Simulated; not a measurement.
# Al3GaN4: Ta on a Al site

What does Ta on a Al site do to the electrons of Al3GaN4 (Pm host)? The defect is relaxed in a supercell and its densities are compared with the perfect crystal's.

Method: DFT PBE, scalar-relativistic, plane waves, PAW.

**1. The starting structure**

The structure is monoclinic, space group Pm (No. 6). Conventional cell: a = 5.038 Å, b = 3.125 Å, c = 5.411 Å, α = 90.00°, β = 90.04°, γ = 90.00°. Around Al (site symmetry m) lie 4 N at 1.87 to 1.90 Å. Al (site symmetry m) has 4 N at 1.89 to 1.90 Å in its first shell of neighbours. Ga (site symmetry m) has 4 N at 1.93 to 1.96 Å in its first shell of neighbours. N (site symmetry m) has 3 Al at 1.89 Å and 1 Ga at 1.96 Å in its first shell of neighbours. N (site symmetry m) is surrounded by 4 Al at 1.90 Å. N (site symmetry m) has 2 Al at 1.87 to 1.89 Å and 2 Ga at 1.93 Å in its first shell of neighbours. Around N (site symmetry m) lie 3 Al at 1.89 to 1.90 Å and 1 Ga at 1.95 Å.

As a file:

```cif
data_structure
_symmetry_space_group_name_H-M 'Pm'
_symmetry_Int_Tables_number 6
_cell_length_a 5.0377
_cell_length_b 3.1254
_cell_length_c 5.4112
_cell_angle_alpha 90.000
_cell_angle_beta 90.036
_cell_angle_gamma 90.000
_cell_volume 85.20
loop_
_atom_site_label
_atom_site_type_symbol
_atom_site_symmetry_multiplicity
_atom_site_Wyckoff_symbol
_atom_site_fract_x
_atom_site_fract_y
_atom_site_fract_z
_atom_site_occupancy
Al1 Al 1 b 0.49990 0.50000 0.83272 1
Al2 Al 1 b 0.99924 0.50000 0.16504 1
Al3 Al 1 a 0.99911 0.00000 0.66842 1
Ga1 Ga 1 a 0.50028 0.00000 0.33384 1
N1 N 1 a 0.88987 0.00000 0.33370 1
N2 N 1 b 0.87741 0.50000 0.83283 1
N3 N 1 b 0.37410 0.50000 0.15872 1
N4 N 1 a 0.37649 0.00000 0.67474 1
```

The runs take a perfect supercell of 64 atoms; the defect goes to fractional position (0.084, 0.916, 0.250).

**2. The perfect supercell**

File input.yaml:

```yaml
crystal:
  lattice:
    - [5.034338, -3.125438, 5.411172]
    - [5.04105, -3.125438, -5.411172]
    - [10.075387, 6.250876, 0.0]
  atoms:
    - { symbol: Al, position: [0.083665, 0.916385, 0.250025] }
    - { symbol: Al, position: [0.583665, 0.416385, 0.250025] }
    - { symbol: Al, position: [0.833665, 0.666385, 0.500025] }
    - { symbol: Al, position: [0.333665, 0.166385, 0.500025] }
    - { symbol: Al, position: [0.583665, 0.416385, 0.750025] }
    - { symbol: Al, position: [0.083665, 0.916385, 0.750025] }
    - { symbol: Al, position: [0.333665, 0.166385, 2.5e-05] }
    - { symbol: Al, position: [0.833665, 0.666385, 2.5e-05] }
    - { symbol: Al, position: [0.292673, 0.457709, 0.125191] }
    - { symbol: Al, position: [0.792673, 0.957709, 0.125191] }
    - { symbol: Al, position: [0.042673, 0.207709, 0.375191] }
    - { symbol: Al, position: [0.542673, 0.707709, 0.375191] }
    - { symbol: Al, position: [0.792673, 0.957709, 0.625191] }
    - { symbol: Al, position: [0.292673, 0.457709, 0.625191] }
    - { symbol: Al, position: [0.542673, 0.707709, 0.875191] }
    - { symbol: Al, position: [0.042673, 0.207709, 0.875191] }
    - { symbol: Al, position: [0.166013, 0.834431, 0.000222] }
    - { symbol: Al, position: [0.666013, 0.334431, 0.000222] }
    - { symbol: Al, position: [0.916013, 0.584431, 0.250222] }
    - { symbol: Al, position: [0.416013, 0.084431, 0.250222] }
    - { symbol: Al, position: [0.666013, 0.334431, 0.500222] }
    - { symbol: Al, position: [0.166013, 0.834431, 0.500222] }
    - { symbol: Al, position: [0.416013, 0.084431, 0.750222] }
    - { symbol: Al, position: [0.916013, 0.584431, 0.750222] }
    - { symbol: Ga, position: [0.45801, 0.791847, 0.124929] }
    - { symbol: Ga, position: [0.95801, 0.291847, 0.124929] }
    - { symbol: Ga, position: [0.20801, 0.541847, 0.374929] }
    - { symbol: Ga, position: [0.70801, 0.041847, 0.374929] }
    - { symbol: Ga, position: [0.95801, 0.291847, 0.624929] }
    - { symbol: Ga, position: [0.45801, 0.791847, 0.624929] }
    - { symbol: Ga, position: [0.70801, 0.041847, 0.874929] }
    - { symbol: Ga, position: [0.20801, 0.541847, 0.874929] }
    - { symbol: "N", position: [0.360681, 0.694386, 0.027534] }
    - { symbol: "N", position: [0.860681, 0.194386, 0.027534] }
    - { symbol: "N", position: [0.110681, 0.444386, 0.277534] }
    - { symbol: "N", position: [0.610681, 0.944386, 0.277534] }
    - { symbol: "N", position: [0.860681, 0.194386, 0.527534] }
    - { symbol: "N", position: [0.360681, 0.694386, 0.527534] }
    - { symbol: "N", position: [0.610681, 0.944386, 0.777534] }
    - { symbol: "N", position: [0.110681, 0.444386, 0.777534] }
    - { symbol: "N", position: [0.989233, 0.82206, 0.155647] }
    - { symbol: "N", position: [0.489233, 0.32206, 0.155647] }
    - { symbol: "N", position: [0.739233, 0.57206, 0.405647] }
    - { symbol: "N", position: [0.239233, 0.07206, 0.405647] }
    - { symbol: "N", position: [0.489233, 0.32206, 0.655647] }
    - { symbol: "N", position: [0.989233, 0.82206, 0.655647] }
    - { symbol: "N", position: [0.239233, 0.07206, 0.905647] }
    - { symbol: "N", position: [0.739233, 0.57206, 0.905647] }
    - { symbol: "N", position: [0.452115, 0.610837, 0.281476] }
    - { symbol: "N", position: [0.952115, 0.110837, 0.281476] }
    - { symbol: "N", position: [0.202115, 0.360837, 0.531476] }
    - { symbol: "N", position: [0.702115, 0.860837, 0.531476] }
    - { symbol: "N", position: [0.952115, 0.110837, 0.781476] }
    - { symbol: "N", position: [0.452115, 0.610837, 0.781476] }
    - { symbol: "N", position: [0.702115, 0.860837, 0.031476] }
    - { symbol: "N", position: [0.202115, 0.360837, 0.031476] }
    - { symbol: "N", position: [0.318509, 0.993246, 0.155877] }
    - { symbol: "N", position: [0.818509, 0.493246, 0.155877] }
    - { symbol: "N", position: [0.068509, 0.743246, 0.405877] }
    - { symbol: "N", position: [0.568509, 0.243246, 0.405877] }
    - { symbol: "N", position: [0.818509, 0.493246, 0.655877] }
    - { symbol: "N", position: [0.318509, 0.993246, 0.655877] }
    - { symbol: "N", position: [0.568509, 0.243246, 0.905877] }
    - { symbol: "N", position: [0.068509, 0.743246, 0.905877] }
basis:
  ecutwfc: 420
  fft_grid_basis: typed
kpoints:
  mp_grid: { grid: [2, 2, 1] }
hamiltonian:
  xc: pbe
  pseudopotentials: { kind: paw }
scf:
  occupations: { method: gaussian, width: 0.05 }
output:
  forces: true
  stress: false
  eigenvalues: true
  bader: false
  write_density: true
  volumetric_format: npy
```

Run with:

```
$ dft run input.yaml --threads 8 --pin off --max-ram 16384MiB --backend cpu --events-out ev --progress --plain --runs-dir out
```

Log (excerpt; [...] marks lines left out):

```text
Warning: RAYON_NUM_THREADS=8 ignored (pool sized by the plan → 8); use --threads N
[...]
Pseudopotentials: kind: paw
Pseudopotential: Al, paw, valence charge 3, recommended cutoff 420 eV (normal), Al.paw
Pseudopotential: Ga, paw, valence charge 13, recommended cutoff 420 eV (normal), Ga.paw
Pseudopotential: N, paw, valence charge 5, recommended cutoff 420 eV (normal), N.paw
Functional definition: PBE
[...]
Crystal: 64 atoms, lattice volume = 681.591 Å³
Basis set: ecut = 420 eV, 13323 PW (Γ), exchange–correlation on 108×108×160 points (8 copies of the dense FFT grid, shifted against one another)
Bands: 232, of which v1, the nominal top of the filled ones, is band 168 counted from 1 (167 counted from 0)
[...]
SCF iter   8: F=-55524.806656 eV  HF=-55524.806656 eV  |F-HF|=2.92e-8  |Δ(HF+E_count)|=   7.65e-8  Δρ=2.25e-6  dr2=3.27e-8  ethr=2.98e-11  ⟨swp⟩=9.2  Hψ=2730  notcnv=0
[...]
SCF converged after 8 iterations
Free energy (F): -55524.806656 eV
[...]
E sigma→0 (E₀):  -55524.806656 eV
Fermi energy:    9.609863 eV
[...]
--- Forces (eV/Å), atoms counted from 1 ---
  atom   1  Al    -0.00446205     0.00193047     0.01096028
  atom   2  Al    -0.00446205     0.00193047     0.01096028
  atom   3  Al    -0.00446205     0.00193047     0.01096028
  atom   4  Al    -0.00446205     0.00193047     0.01096028
  atom   5  Al    -0.00446205     0.00193047     0.01096028
  atom   6  Al    -0.00446205     0.00193047     0.01096028
  atom   7  Al    -0.00446205     0.00193047     0.01096028
  atom   8  Al    -0.00446205     0.00193047     0.01096028
[...]
--- Band table (eV) ---
[...]
```

Run time: 2.2 s. Hardware: 8 threads of AMD EPYC 9R45 (Zen 5), shared host; peak memory 3.2 GiB.

**3. Relaxing the defect cell**

Atoms within 3.2 Å of the site are nudged at random by about 0.03 Å, and the nearest get small starting moments, so that symmetry and spin can break.

File input.yaml:

```yaml
crystal:
  lattice:
    - [5.034338, -3.125438, 5.411172]
    - [5.04105, -3.125438, -5.411172]
    - [10.075387, 6.250876, 0.0]
  atoms:
    - { symbol: Ta, position: [0.0790943465, 0.9142674023, 0.2499542494], spin: 0.5 }
    - { symbol: Al, position: [0.583665, 0.416385, 0.250025] }
    - { symbol: Al, position: [0.831953145, 0.6679103072, 0.5007752246] }
    - { symbol: Al, position: [0.333665, 0.166385, 0.500025] }
    - { symbol: Al, position: [0.583665, 0.416385, 0.750025] }
    - { symbol: Al, position: [0.083665, 0.916385, 0.750025] }
    - { symbol: Al, position: [0.3229096805, 0.1673919243, 0.0009743918] }
    - { symbol: Al, position: [0.833665, 0.666385, 2.5e-05] }
    - { symbol: Al, position: [0.292673, 0.457709, 0.125191] }
    - { symbol: Al, position: [0.7980559202, 0.9578573286, 0.1286727177] }
    - { symbol: Al, position: [0.034187346, 0.2127977145, 0.3791901382] }
    - { symbol: Al, position: [0.542673, 0.707709, 0.375191] }
    - { symbol: Al, position: [0.792673, 0.957709, 0.625191] }
    - { symbol: Al, position: [0.292673, 0.457709, 0.625191] }
    - { symbol: Al, position: [0.542673, 0.707709, 0.875191] }
    - { symbol: Al, position: [0.042673, 0.207709, 0.875191] }
    - { symbol: Al, position: [0.1643817363, 0.8384220476, -0.0031591103] }
    - { symbol: Al, position: [0.666013, 0.334431, 0.000222] }
    - { symbol: Al, position: [0.9139288498, 0.5917163612, 0.2494086353] }
    - { symbol: Al, position: [0.4184501747, 0.093431614, 0.2435430232] }
    - { symbol: Al, position: [0.666013, 0.334431, 0.500222] }
    - { symbol: Al, position: [0.1645013539, 0.8289045088, 0.4977904491] }
    - { symbol: Al, position: [0.416013, 0.084431, 0.750222] }
    - { symbol: Al, position: [0.916013, 0.584431, 0.750222] }
    - { symbol: Ga, position: [0.4564096758, 0.7892150352, 0.1291560891] }
    - { symbol: Ga, position: [0.952531503, 0.2902569302, 0.1262910441] }
    - { symbol: Ga, position: [0.2092081345, 0.5391250275, 0.3743991148] }
    - { symbol: Ga, position: [0.7050877618, 0.0422848096, 0.3787961153] }
    - { symbol: Ga, position: [0.95801, 0.291847, 0.624929] }
    - { symbol: Ga, position: [0.45801, 0.791847, 0.624929] }
    - { symbol: Ga, position: [0.70801, 0.041847, 0.874929] }
    - { symbol: Ga, position: [0.20801, 0.541847, 0.874929] }
    - { symbol: "N", position: [0.360681, 0.694386, 0.027534] }
    - { symbol: "N", position: [0.860681, 0.194386, 0.027534] }
    - { symbol: "N", position: [0.110681, 0.444386, 0.277534] }
    - { symbol: "N", position: [0.610681, 0.944386, 0.277534] }
    - { symbol: "N", position: [0.860681, 0.194386, 0.527534] }
    - { symbol: "N", position: [0.360681, 0.694386, 0.527534] }
    - { symbol: "N", position: [0.610681, 0.944386, 0.777534] }
    - { symbol: "N", position: [0.110681, 0.444386, 0.777534] }
    - { symbol: "N", position: [0.9940935055, 0.8198087656, 0.1545679684], spin: 0.5 }
    - { symbol: "N", position: [0.489233, 0.32206, 0.155647] }
    - { symbol: "N", position: [0.739233, 0.57206, 0.405647] }
    - { symbol: "N", position: [0.2417797076, 0.0761304508, 0.4042289544] }
    - { symbol: "N", position: [0.489233, 0.32206, 0.655647] }
    - { symbol: "N", position: [0.989233, 0.82206, 0.655647] }
    - { symbol: "N", position: [0.239233, 0.07206, 0.905647] }
    - { symbol: "N", position: [0.739233, 0.57206, 0.905647] }
    - { symbol: "N", position: [0.452115, 0.610837, 0.281476] }
    - { symbol: "N", position: [0.9521946285, 0.1069755787, 0.2844775626], spin: 0.5 }
    - { symbol: "N", position: [0.202115, 0.360837, 0.531476] }
    - { symbol: "N", position: [0.702115, 0.860837, 0.531476] }
    - { symbol: "N", position: [0.952115, 0.110837, 0.781476] }
    - { symbol: "N", position: [0.452115, 0.610837, 0.781476] }
    - { symbol: "N", position: [0.702115, 0.860837, 0.031476] }
    - { symbol: "N", position: [0.202115, 0.360837, 0.031476] }
    - { symbol: "N", position: [0.3195612661, 0.9859416906, 0.1539505717], spin: 0.5 }
    - { symbol: "N", position: [0.818509, 0.493246, 0.155877] }
    - { symbol: "N", position: [0.0669794701, 0.7429086988, 0.4054400425], spin: 0.5 }
    - { symbol: "N", position: [0.568509, 0.243246, 0.405877] }
    - { symbol: "N", position: [0.818509, 0.493246, 0.655877] }
    - { symbol: "N", position: [0.318509, 0.993246, 0.655877] }
    - { symbol: "N", position: [0.568509, 0.243246, 0.905877] }
    - { symbol: "N", position: [0.068509, 0.743246, 0.905877] }
magnetization:
  spin_polarized: true
basis:
  ecutwfc: 420
  fft_grid_basis: typed
kpoints:
  mp_grid: { grid: [2, 2, 1] }
hamiltonian:
  xc: pbe
  pseudopotentials: { kind: paw }
scf:
  occupations: { method: gaussian, width: 0.05 }
output:
  forces: true
  stress: false
  eigenvalues: false
  bader: false
  write_density: false
  volumetric_format: npy
  populations: true
relax:
  adjacent_minimum: "off"
  max_steps: 30
  f_tol: 0.05
```

Run with:

```
$ dft run input.yaml --threads 8 --pin off --max-ram 16384MiB --backend cpu --events-out ev --progress --plain --runs-dir out
```

Log:

```text
settings of this run that can trade accuracy for cost: output.eigenvalues: false. Do not mix this run's numbers with those of runs without the same settings; the input reference describes each key
Warning: RAYON_NUM_THREADS=8 ignored (pool sized by the plan → 8); use --threads N
Engine: dft, x86_64-unknown-linux-gnu
Pseudopotentials: kind: paw
Pseudopotential: Ta, paw, valence charge 13, recommended cutoff 420 eV (normal), Ta.paw
Pseudopotential: Al, paw, valence charge 3, recommended cutoff 420 eV (normal), Al.paw
Pseudopotential: Ga, paw, valence charge 13, recommended cutoff 420 eV (normal), Ga.paw
Pseudopotential: N, paw, valence charge 5, recommended cutoff 420 eV (normal), N.paw
Functional definition: PBE
  parameter kappa = 0.804
  parameter beta = 0.06672455060314922
  exchange = pbe_x(kappa = kappa, mu = beta*pi^2/3)
  correlation = pbe_c(beta = beta)
Crystal: 64 atoms, lattice volume = 681.591 Å³
Basis set: ecut = 420 eV, 13323 PW (Γ), exchange–correlation on 108×108×160 points (8 copies of the dense FFT grid, shifted against one another)
Bands: 239, of which v1, the nominal top of the filled ones, is band 173 counted from 1 (172 counted from 0)
Symmetry: 1 space group operations
Space group: P1 (ITA 1), of the structure as read, at distance tolerance 8.8e-5 Å
Magnetic group: BNS 1.1 (UNI 1), of the structure as read, at distance tolerance 8.8e-5 Å
k-points: 4
Non-local potential: Ta, projectors of the file, l = 0: 3, l = 1: 2, l = 2: 2, l = 3: 1
Non-local potential: Al, projectors of the file, l = 0: 2, l = 1: 2, l = 2: 1
Non-local potential: Ga, projectors of the file, l = 0: 2, l = 1: 2, l = 2: 3, l = 3: 1
Non-local potential: N, projectors of the file, l = 0: 2, l = 1: 2, l = 2: 1
PAW form: soft (Blöchl's): semilocal exchange-correlation on the pseudo side does not see the compensation charge
PAW one-centre angular grid: Ta, 590 points (default); XC on 64 Gauss nodes
PAW one-centre angular grid: Al, 110 points (default); XC on 64 Gauss nodes
PAW one-centre angular grid: Ga, 590 points (default); XC on 64 Gauss nodes
PAW one-centre angular grid: N, 110 points (default); XC on 64 Gauss nodes
Initial density: superposition of atomic densities (chi_scale 0.1, normalization cell, long waves kept (reshape's long-wave potential 0.30 eV rms))
Starting moments: Σ|m| = 2.5 μB on 5 of 64 sites
Initial wavefunctions: pseudopotential atomic-orbital guess
Functional: x = pbe(κ = 0.804, μ = 0.2195149727645171), c = pbe(β = 0.06672455060314922)
SCF iter   1: F=—  HF=-64924.193837 eV  |F-HF|=—  |Δ(HF+E_count)|=         —  Δρ=6.39e-2 (↑6.27e-2 ↓6.39e-2)  dr2=1.22e2  dr2_m=3.49e-1  M=1.026 μB ∫|m|=1.071 μB  β_m=0.30  ethr=3.10e-3  ⟨swp⟩=5.0  Hψ=7156  notcnv=0  defer=301
Mixer restart at iter 1: flushing history
preconditioner: auto → Kerker (q_TF=auto, 2.437 Å⁻¹)  [metal: Δε(μ)=0.014 eV  Ē_g=15.628 eV  σ=0.050 eV  W_gap=0.16  n_scr=170 (ndim 8)  ℏωp=26.1 eV  f_vac=0.000  D(μ)=11.92/eV (n_scr^D=70)]
spin=Collinear: Kerker preconditioning applied to the charge; magnetization (m = ρ↑ − ρ↓) channel mixes plain (no charge-response kernel on spin).
SCF iter   2: F=—  HF=-64910.646042 eV  |F-HF|=—  |Δ(HF+E_count)|=    1.35e1  Δρ=3.85e-2 (↑3.68e-2 ↓3.85e-2)  dr2=4.49e1  dr2_m=2.03e-1  M=1.182 μB ∫|m|=1.219 μB  β_m=0.50  ethr=3.10e-3  ⟨swp⟩=2.0  Hψ=3494  notcnv=0  defer=484
SCF iter   3: F=—  HF=-64912.529202 eV  |F-HF|=—  |Δ(HF+E_count)|=    1.88e0  Δρ=1.48e-2 (↑1.40e-2 ↓1.48e-2)  dr2=6.74e0  dr2_m=4.58e-2  M=1.497 μB ∫|m|=1.522 μB  β_m=0.75  ethr=3.10e-3  ⟨swp⟩=3.0  Hψ=3352  notcnv=0  defer=484
SCF iter   4: F=—  HF=-64912.812857 eV  |F-HF|=—  |Δ(HF+E_count)|=   2.84e-1  Δρ=3.79e-3 (↑3.79e-3 ↓3.60e-3)  dr2=8.97e-1  dr2_m=4.96e-3  M=1.500 μB ∫|m|=1.569 μB  β_m=0.87  ethr=1.95e-3  ⟨swp⟩=2.5  Hψ=3513  notcnv=0  defer=481
SCF iter   5: F=—  HF=-64912.900566 eV  |F-HF|=—  |Δ(HF+E_count)|=   8.77e-2  Δρ=1.78e-3 (↑1.78e-3 ↓1.65e-3)  dr2=2.67e-1  dr2_m=8.14e-4  M=1.500 μB ∫|m|=1.589 μB  β_m=0.81  ethr=2.59e-4  ⟨swp⟩=2.1  Hψ=3355  notcnv=0  defer=481
[... 152 lines left out ...]
    - { symbol: N, position: [0.9907450136298013, 0.8262261583553756, 0.15605302936689672] }
    - { symbol: N, position: [0.4905336996460166, 0.32535465640102834, 0.15476728786224095] }
    - { symbol: N, position: [0.7374711238630111, 0.570769612532496, 0.40594060900882833] }
    - { symbol: N, position: [0.2332394106747003, 0.06612744589775817, 0.40116781739214175] }
    - { symbol: N, position: [0.487569372445417, 0.32086316938076626, 0.6556602265446438] }
    - { symbol: N, position: [0.9873507577602354, 0.8218311679236621, 0.6587082110965377] }
    - { symbol: N, position: [0.23900704880660084, 0.07256545803181108, 0.9036179811174813] }
    - { symbol: N, position: [0.7392896574443776, 0.5732352562964356, 0.9058930444075308] }
    - { symbol: N, position: [0.4510161268074556, 0.6115675295281647, 0.2811167846398376] }
    - { symbol: N, position: [0.9325722447988622, 0.1328465758987663, 0.28265062167379457] }
    - { symbol: N, position: [0.2004493998797921, 0.3539185245205095, 0.532855734457583] }
    - { symbol: N, position: [0.7031316563125986, 0.8599531092744791, 0.5309906723193168] }
    - { symbol: N, position: [0.9518016596047881, 0.11026522173605824, 0.7814563985673711] }
    - { symbol: N, position: [0.45219751223915594, 0.6096497659700029, 0.7815155247261789] }
    - { symbol: N, position: [0.7068295528407371, 0.8624035780924303, 0.02931783389899734] }
    - { symbol: N, position: [0.2012135726091066, 0.3591343607291137, 0.030940701789628166] }
    - { symbol: N, position: [0.3448468692201357, 0.9992243308495399, 0.14265780543173595] }
    - { symbol: N, position: [0.8175172133806485, 0.49970602404152453, 0.15531226555329145] }
    - { symbol: N, position: [0.06632747056995952, 0.7202217435651461, 0.42362329556352946] }
    - { symbol: N, position: [0.5611243851056705, 0.24375633246112047, 0.4066582511966099] }
    - { symbol: N, position: [0.8154573783948038, 0.4904923309087619, 0.6589803043892276] }
    - { symbol: N, position: [0.31795503035398254, 0.9904100463367458, 0.6544565164473142] }
    - { symbol: N, position: [0.5706955826088703, 0.2456037038698985, 0.9031258741217466] }
    - { symbol: N, position: [0.07072767840374539, 0.742942335168713, 0.9063327252905317] }
--- Löwdin populations: 64 sites ---
  site symbol       q [e]    m [muB]
     0     Ta     11.9973     1.4232
     1     Al      1.8856     0.0037
     2     Al      1.9044     0.0145
     3     Al      1.8959     0.0098
     4     Al      1.8881     0.0015
     5     Al      1.8884     0.0013
     6     Al      1.9038     0.0141
     7     Al      1.8902     0.0023
     8     Al      1.8886     0.0088
     9     Al      1.8984     0.0145
    10     Al      1.9129     0.0254
    11     Al      1.8880     0.0080
    12     Al      1.8876     0.0051
    13     Al      1.8842     0.0023
    14     Al      1.8864     0.0016
    15     Al      1.8865     0.0033
    16     Al      1.9088     0.0110
    17     Al      1.8920     0.0031
    18     Al      1.9090     0.0127
    19     Al      1.9222     0.0276
    20     Al      1.8950     0.0034
    21     Al      1.9202     0.0243
    22     Al      1.8955     0.0014
    23     Al      1.8924     0.0022
    24     Ga     12.2722     0.0288
    25     Ga     12.2735     0.0259
    26     Ga     12.2730     0.0254
    27     Ga     12.2772     0.0273
    28     Ga     12.2495     0.0039
    29     Ga     12.2579     0.0041
    30     Ga     12.2476     0.0045
    31     Ga     12.2562     0.0047
    32      N      5.9607     0.0048
    33      N      5.9611     0.0054
    34      N      5.9641     0.0065
    35      N      5.9653     0.0081
    36      N      5.9645     0.0032
    37      N      5.9656     0.0045
    38      N      5.9606     0.0018
    39      N      5.9599     0.0013
    40      N      5.9432     0.0111
    41      N      6.0338     0.0045
    42      N      6.0293     0.0017
    43      N      5.9885     0.0069
    44      N      6.0324     0.0009
    45      N      6.0366     0.0054
    46      N      6.0317     0.0021
    47      N      6.0312     0.0009
    48      N      5.8954     0.0025
    49      N      5.7856     0.0178
    50      N      5.8961     0.0045
    51      N      5.8932     0.0031
    52      N      5.8983     0.0023
    53      N      5.8961     0.0027
    54      N      5.8970     0.0061
    55      N      5.8926     0.0020
    56      N      5.8631     0.0232
    57      N      5.9628     0.0042
    58      N      5.8640     0.0191
    59      N      5.9617     0.0051
    60      N      5.9688     0.0008
    61      N      5.9615     0.0032
    62      N      5.9697     0.0012
    63      N      5.9634     0.0034
  spilling = 0.005416 (of n_electrons = 346.000000)
settings of this run that can trade accuracy for cost: output.eigenvalues: false. Do not mix this run's numbers with those of runs without the same settings; the input reference describes each key
```

It took 45 s on 8 threads of AMD EPYC 9R45 (Zen 5), shared host; peak memory 5.2 GiB.

```tsv
step	energy from step 1 (eV)	largest force component (eV/Å)
1	0.000	4.660
2	-1.620	1.137
3	-1.888	0.665
4	-1.945	0.378
5	-1.979	0.283
6	-1.993	0.247
7	-1.999	0.045
8	-1.999	0.044
```

(Part 1 of 3 ends here.)
